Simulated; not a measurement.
# BH₄NSSi: a few dozen steps of dynamics

Aim: follow BH₄NSSi for 30 steps at constant energy (1000 K) and see how far bonds stretch and how energy moves between motion and potential.

The runs use an electronic-structure code, Gaussian basis; BLYP/def2-SVP.

### Step 1. The geometry

An earlier PBE0-D4 in a triple-zeta def2 set relaxation fixed the geometry.

SMILES `SB1N[SiH2]1`, 8 atoms, charge 0, spin multiplicity 1.

Atoms are counted from 1 here; the program's logs count them from 0.

Bond lengths: S1–B2 1.781 Å, S1–H5 1.347 Å, B2–N3 1.387 Å, B2–Si4 1.921 Å, N3–Si4 1.750 Å, N3–H6 1.008 Å, Si4–H7 1.485 Å, Si4–H8 1.485 Å. Angles: B2–S1–H5 97.6°, S1–B2–N3 140.6°, S1–B2–Si4 158.0°, N3–B2–Si4 61.4°, B2–N3–Si4 74.5°, B2–N3–H6 138.0°, Si4–N3–H6 147.5°, B2–Si4–N3 44.1°, B2–Si4–H7 125.0°, B2–Si4–H8 125.0°, N3–Si4–H7 115.8°, N3–Si4–H8 115.8°, H7–Si4–H8 109.9°.

Coordinates:

```mol
BH4NSSi
  3D, bonds by distance, orders not assigned

  8  8  0  0  0  0  0  0  0  0999 V2000
   -0.7556    2.0435   -1.1419 S   0  0
   -0.2979    0.5170   -0.3459 B   0  0
    0.7625   -0.0592    0.3374 N   0  0
   -0.4811   -1.2892    0.2832 Si  0  0
    0.3894    2.7147   -0.9112 H   0  0
    1.6898    0.1992    0.6361 H   0  0
   -1.0605   -1.6798    1.5935 H   0  0
   -0.1544   -2.5033   -0.5070 H   0  0
  1  2  8  0
  2  3  8  0
  3  4  8  0
  1  5  8  0
  3  6  8  0
  4  7  8  0
  4  8  8  0
  2  4  8  0
M  END
```

### Step 2. Dynamics

Contents of in.yaml:

```yaml
crystal:
  periodic: [false, false, false]
  atoms:
    - {symbol: S, position_ang: [-0.755611, 2.043501, -1.141934]}
    - {symbol: B, position_ang: [-0.297916, 0.516978, -0.345906]}
    - {symbol: N, position_ang: [0.762486, -0.059163, 0.337426]}
    - {symbol: Si, position_ang: [-0.481143, -1.289246, 0.283212]}
    - {symbol: H, position_ang: [0.389377, 2.714690, -0.911219]}
    - {symbol: H, position_ang: [1.689832, 0.199223, 0.636099]}
    - {symbol: H, position_ang: [-1.060512, -1.679801, 1.593472]}
    - {symbol: H, position_ang: [-0.154412, -2.503282, -0.506950]}
basis:
  gaussian: {orbitals: def2-SVP}
hamiltonian: {xc: {name: BLYP}}
md: {timestep: 0.5 fs, n_steps: 30, ensemble: nve, temperature: 1000, initial_velocities: maxwell_boltzmann, seed: 717}
```

On the command line:

```bash
dft run in.yaml --threads 2 --pin off --events-out ev --progress --plain --max-ram 4352MiB
```

Log:

```text
Functional definition: BLYP
  name "BLYP"
  cite "Becke, Phys. Rev. A 38, 3098 (1988) doi:10.1103/PhysRevA.38.3098"
  cite "Lee, Yang & Parr, Phys. Rev. B 37, 785 (1988) doi:10.1103/PhysRevB.37.785"
  parameter beta = 0.0042
  parameter a = 0.04918
  parameter b = 0.132
  parameter c = 0.2533
  parameter d = 0.349
  exchange = b88_x(beta = beta)
  correlation = lyp_c(a = a, b = b, c = c, d = d)
959 factors; their error is unknown
mean field evaluation 1: about -20925.9157 eV, gradient 6.8e1 eV
mean field evaluation 2: about -20871.1508 eV, gradient 1.5e2 eV
mean field evaluation 4: about -20935.9193 eV, gradient 1.5e1 eV
mean field evaluation 8: about -20936.5324 eV, gradient 2.0e-1 eV
mean field evaluation 16: about -20936.4667 eV, gradient 2.3e-4 eV
mean field -20936.46672018 eV, -769.4009607197 hartree, gradient 2.7e-5 eV, S^2 0.000000; 0 other end points of the search recorded, 0 dependent functions left out
the calculation of the forces begins
reference -20936.46704388 eV, -769.4009726156 hartree; 23, 23 occupied and 61, 61 virtual orbitals, 959 factors
md step     0: t =     0.00 fs  T =  1000.0 K  F+E_penalty+E_count = -20936.46672018 eV  E_kin = 0.775560 eV  conserved = -20935.69116018 eV  (28 SCF iters)
these checks for a lower state are left out or cut short: starts, cluster_reference, orbital_swaps, neighbouring_geometries, increment
959 factors; their error is unknown
mean field -20936.46501369 eV, -769.4008980076 hartree, gradient 2.5e-5 eV, S^2 0.000000; 0 other end points of the search recorded, 0 dependent functions left out
the calculation of the forces begins
reference -20936.46533697 eV, -769.4009098876 hartree; 23, 23 occupied and 61, 61 virtual orbitals, 959 factors
md step     1: t =     0.50 fs  T =   997.9 K  F+E_penalty+E_count = -20936.46501369 eV  E_kin = 0.773915 eV  conserved = -20935.69109906 eV  (30 SCF iters)
these checks for a lower state are left out or cut short: starts, cluster_reference, orbital_swaps, neighbouring_geometries, increment
959 factors; their error is unknown
mean field evaluation 32: about -20936.4593 eV, gradient 2.5e-5 eV
mean field -20936.45929862 eV, -769.4006879826 hartree, gradient 2.5e-5 eV, S^2 0.000000; 0 other end points of the search recorded, 0 dependent functions left out
the calculation of the forces begins
reference -20936.45962131 eV, -769.4006998411 hartree; 23, 23 occupied and 61, 61 virtual orbitals, 959 factors
md step     2: t =     1.00 fs  T =   990.5 K  F+E_penalty+E_count = -20936.45929862 eV  E_kin = 0.768209 eV  conserved = -20935.69109011 eV  (29 SCF iters)
[... from here on, the SCF cycles and remarks between the steps are left out ...]
md step     3: t =     1.50 fs  T =   978.1 K  F+E_penalty+E_count = -20936.44966398 eV  E_kin = 0.758544 eV  conserved = -20935.69111975 eV  (30 SCF iters)
md step     4: t =     2.00 fs  T =   959.9 K  F+E_penalty+E_count = -20936.43563700 eV  E_kin = 0.744474 eV  conserved = -20935.69116263 eV  (29 SCF iters)
md step     5: t =     2.50 fs  T =   935.3 K  F+E_penalty+E_count = -20936.41658106 eV  E_kin = 0.725390 eV  conserved = -20935.69119132 eV  (29 SCF iters)
md step     6: t =     3.00 fs  T =   903.8 K  F+E_penalty+E_count = -20936.39210731 eV  E_kin = 0.700919 eV  conserved = -20935.69118830 eV  (30 SCF iters)
md step     7: t =     3.50 fs  T =   865.4 K  F+E_penalty+E_count = -20936.36233950 eV  E_kin = 0.671191 eV  conserved = -20935.69114892 eV  (30 SCF iters)
md step     8: t =     4.00 fs  T =   821.2 K  F+E_penalty+E_count = -20936.32797713 eV  E_kin = 0.636897 eV  conserved = -20935.69108005 eV  (30 SCF iters)
md step     9: t =     4.50 fs  T =   772.6 K  F+E_penalty+E_count = -20936.29018143 eV  E_kin = 0.599186 eV  conserved = -20935.69099512 eV  (30 SCF iters)
md step    10: t =     5.00 fs  T =   721.4 K  F+E_penalty+E_count = -20936.25035974 eV  E_kin = 0.559451 eV  conserved = -20935.69090862 eV  (31 SCF iters)
md step    11: t =     5.50 fs  T =   669.3 K  F+E_penalty+E_count = -20936.20993600 eV  E_kin = 0.519105 eV  conserved = -20935.69083135 eV  (31 SCF iters)
md step    12: t =     6.00 fs  T =   618.2 K  F+E_penalty+E_count = -20936.17018324 eV  E_kin = 0.479415 eV  conserved = -20935.69076828 eV  (31 SCF iters)
md step    13: t =     6.50 fs  T =   569.2 K  F+E_penalty+E_count = -20936.13215841 eV  E_kin = 0.441444 eV  conserved = -20935.69071413 eV  (31 SCF iters)
md step    14: t =     7.00 fs  T =   523.6 K  F+E_penalty+E_count = -20936.09675790 eV  E_kin = 0.406096 eV  conserved = -20935.69066237 eV  (31 SCF iters)
md step    15: t =     7.50 fs  T =   482.5 K  F+E_penalty+E_count = -20936.06482818 eV  E_kin = 0.374221 eV  conserved = -20935.69060677 eV  (30 SCF iters)
md step    16: t =     8.00 fs  T =   447.0 K  F+E_penalty+E_count = -20936.03725870 eV  E_kin = 0.346710 eV  conserved = -20935.69054888 eV  (32 SCF iters)
md step    17: t =     8.50 fs  T =   418.3 K  F+E_penalty+E_count = -20936.01495116 eV  E_kin = 0.324450 eV  conserved = -20935.69050126 eV  (32 SCF iters)
md step    18: t =     9.00 fs  T =   397.3 K  F+E_penalty+E_count = -20935.99861794 eV  E_kin = 0.308133 eV  conserved = -20935.69048507 eV  (30 SCF iters)
md step    19: t =     9.50 fs  T =   384.2 K  F+E_penalty+E_count = -20935.98846470 eV  E_kin = 0.297947 eV  conserved = -20935.69051760 eV  (31 SCF iters)
md step    20: t =    10.00 fs  T =   378.2 K  F+E_penalty+E_count = -20935.98393252 eV  E_kin = 0.293332 eV  conserved = -20935.69060009 eV  (31 SCF iters)
md step    21: t =    10.50 fs  T =   377.8 K  F+E_penalty+E_count = -20935.98369045 eV  E_kin = 0.292979 eV  conserved = -20935.69071137 eV  (32 SCF iters)
md step    22: t =    11.00 fs  T =   380.6 K  F+E_penalty+E_count = -20935.98596469 eV  E_kin = 0.295150 eV  conserved = -20935.69081513 eV  (31 SCF iters)
md step    23: t =    11.50 fs  T =   384.5 K  F+E_penalty+E_count = -20935.98909963 eV  E_kin = 0.298224 eV  conserved = -20935.69087529 eV  (32 SCF iters)
md step    24: t =    12.00 fs  T =   388.4 K  F+E_penalty+E_count = -20935.99211249 eV  E_kin = 0.301241 eV  conserved = -20935.69087103 eV  (31 SCF iters)
md step    25: t =    12.50 fs  T =   392.2 K  F+E_penalty+E_count = -20935.99500569 eV  E_kin = 0.304197 eV  conserved = -20935.69080906 eV  (31 SCF iters)
md step    26: t =    13.00 fs  T =   397.1 K  F+E_penalty+E_count = -20935.99869387 eV  E_kin = 0.307979 eV  conserved = -20935.69071478 eV  (31 SCF iters)
md step    27: t =    13.50 fs  T =   404.8 K  F+E_penalty+E_count = -20936.00459719 eV  E_kin = 0.313970 eV  conserved = -20935.69062743 eV  (31 SCF iters)
md step    28: t =    14.00 fs  T =   417.1 K  F+E_penalty+E_count = -20936.01403654 eV  E_kin = 0.323452 eV  conserved = -20935.69058448 eV  (30 SCF iters)
md step    29: t =    14.50 fs  T =   434.6 K  F+E_penalty+E_count = -20936.02765507 eV  E_kin = 0.337047 eV  conserved = -20935.69060851 eV  (32 SCF iters)
these checks for a lower state are left out or cut short: starts, cluster_reference, orbital_swaps, neighbouring_geometries, increment
959 factors; their error is unknown
mean field -20936.04506574 eV, -769.3854652050 hartree, gradient 1.1e-5 eV, S^2 0.000000; 0 other end points of the search recorded, 0 dependent functions left out
the calculation of the forces begins
reference -20936.04538718 eV, -769.3854770175 hartree; 23, 23 occupied and 61, 61 virtual orbitals, 959 factors
959 factors; their error is unknown
mean field evaluation 256: about -20935.1231 eV, gradient 1.9e1 eV
mean field -20936.04506574 eV, -769.3854652050 hartree, gradient 1.2e-5 eV, S^2 0.000000; 1 other end points of the search recorded, 0 dependent functions left out
the calculation of the forces begins
reference -20936.04538718 eV, -769.3854770175 hartree; 23, 23 occupied and 61, 61 virtual orbitals, 959 factors
md step    30: t =    15.00 fs  T =   456.9 K  F+E_penalty+E_count = -20936.04506574 eV  E_kin = 0.354365 eV  conserved = -20935.69070024 eV  (31 SCF iters)
Total energy: -20936.04538718 eV, -769.3854770175 hartree
Atom 0 at    -0.743351     2.052342    -1.158789 Å, force    -0.844499    -0.330719     0.386636 eV/Å
Atom 1 at    -0.392026     0.543150    -0.164592 Å, force     1.276473     0.325884    -0.728540 eV/Å
Atom 2 at     0.837874     0.033805     0.318935 Å, force    -1.693925    -0.640016     0.408384 eV/Å
Atom 3 at    -0.507817    -1.345603     0.256845 Å, force     1.013369     1.475913     0.452772 eV/Å
Atom 4 at     0.573265     2.191124    -1.313010 Å, force     0.771583     0.467493    -0.143030 eV/Å
Atom 5 at     1.715383     0.385012     0.758585 Å, force    -0.526015    -0.355152    -0.477776 eV/Å
Atom 6 at    -1.000860    -1.699335     1.612450 Å, force     0.008180    -0.484691     0.117501 eV/Å
Atom 7 at    -0.108565    -2.429484    -0.663395 Å, force    -0.005166    -0.458711    -0.015947 eV/Å
Dipole moment:     0.287232    -0.146821     0.145779 e Å
```

Run time: 25 s. Hardware: 2 threads of Intel Xeon Platinum 8488C, shared host.

### Step 3. The trajectory

Every 2 steps, with energies from the start:

```csv
time (fs),T (K),potential (meV),conserved (meV),N3–Si4 (Å)
0.0,1000,0.0,0.00,1.750
1.0,991,7.4,0.07,1.765
2.0,960,31.1,0.00,1.781
3.0,904,74.6,-0.03,1.797
4.0,821,138.7,0.08,1.813
5.0,721,216.4,0.25,1.830
6.0,618,296.5,0.39,1.846
7.0,524,370.0,0.50,1.862
8.0,447,429.5,0.61,1.876
9.0,397,468.1,0.67,1.889
10.0,378,482.8,0.56,1.901
11.0,381,480.8,0.34,1.910
12.0,388,474.6,0.29,1.917
13.0,397,468.0,0.44,1.923
14.0,417,452.7,0.58,1.926
15.0,457,421.7,0.46,1.928
```

Positions (Å) and forces (eV/Å) at 15.0 fs:

```xyz
8

S    -0.743    2.052   -1.159   -0.844   -0.331    0.387
B    -0.392    0.543   -0.165    1.276    0.326   -0.729
N     0.838    0.034    0.319   -1.694   -0.640    0.408
Si   -0.508   -1.346    0.257    1.013    1.476    0.453
H     0.573    2.191   -1.313    0.772    0.467   -0.143
H     1.715    0.385    0.759   -0.526   -0.355   -0.478
H    -1.001   -1.699    1.612    0.008   -0.485    0.118
H    -0.109   -2.429   -0.663   -0.005   -0.459   -0.016
```

### Step 4. Summary of results

| quantity | value |
| --- | --- |
| length | 30 steps of 0.5 fs |
| temperature, first and last frame | 1000, 457 K |
| temperature, second half | mean 409 K, from 378 to 483 K |
| swing of the potential | 483 meV |
| largest change of the conserved energy | 0.67 meV |
| range of N3–Si4 | 1.750 to 1.928 Å |

**Reading.** From 1000 K at the start the temperature swings between 378 and 1000 K: with 8 atoms it has no steady value yet; starting near a minimum, about half of the kinetic energy flows into the potential. The conserved energy moves by 0.67 meV, 0.1 % of the potential's swing, so the step is short enough for this stretch. N3–Si4 swings most, by 0.18 Å; no bond breaks. A run of 15 fs gives no averages.
